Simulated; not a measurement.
**VPt under changes of volume**

One of the cells (14.551 Å³/atom); the others are scaled copies at fixed shape and fractional positions:

```
Pt V
1.0
     1.37178    0.79200    4.46449
    -1.37178    0.79200    4.46449
     0.00000   -1.58399    4.46449
Pt V
1 1
Direct
  0.00000 0.00000 0.00000
  0.50000 0.50000 0.50000
```

The cell comes from a database or a generator and needn't be the stable form of this composition.

* Program: an electronic-structure code
* Functional: PBE
* Potentials or basis: built-in PAW
* Cutoff: 420 eV (not typed: the program's choice for these potentials)
* k mesh: 11 × 11 × 11
* Occupations: fermi-dirac, width 0.05 eV
* Spin: collinear spin, ferromagnetic start
* Starting moments: [0.0, 2.0] μB

```tsv
volume (Å³/atom)	energy over the lowest point (meV/atom)	pressure (GPa)
13.678	36.81	15.4
13.969	?	?
14.260	2.64	4.0
14.551	0.00	-0.8
14.842	5.61	-5.1
15.133	18.54	-8.9
15.424	37.97	-12.3
```

**Question.** What does the run at 13.969 Å³/atom give?

**Answer.** Energy over the lowest point 14.53 meV/atom; pressure 9.4 GPa.

Worked out: A Birch-Murnaghan fit of order 3 (a polynomial in V^(-2/3)) to the other rows has its minimum at 14.49 Å³/atom with B0 = V·E''(V) = 231 GPa and B' = 4.8 at fixed shape and positions, which overstates the stiffness. It gives 14.52 meV/atom at 13.969 Å³/atom, against the run's 14.53, and -dE/dV = 9.3 GPa, against 9.4.

Energies are extrapolated to zero smearing.

Caveats: the starting moments weren't kept.

Cost: 7 timed runs behind this (PBE single point; inputs of 2 atoms) took 5.7 to 7.8 s of wall time each (median 5.9 s), on 2 threads of Arm Neoverse V2. Launch command: `dft run input.yaml --threads 2 --pin off --max-ram 5120MiB --backend cpu --events-out ev --progress --plain --runs-dir out`. The hosts were shared, and the program was a development build.
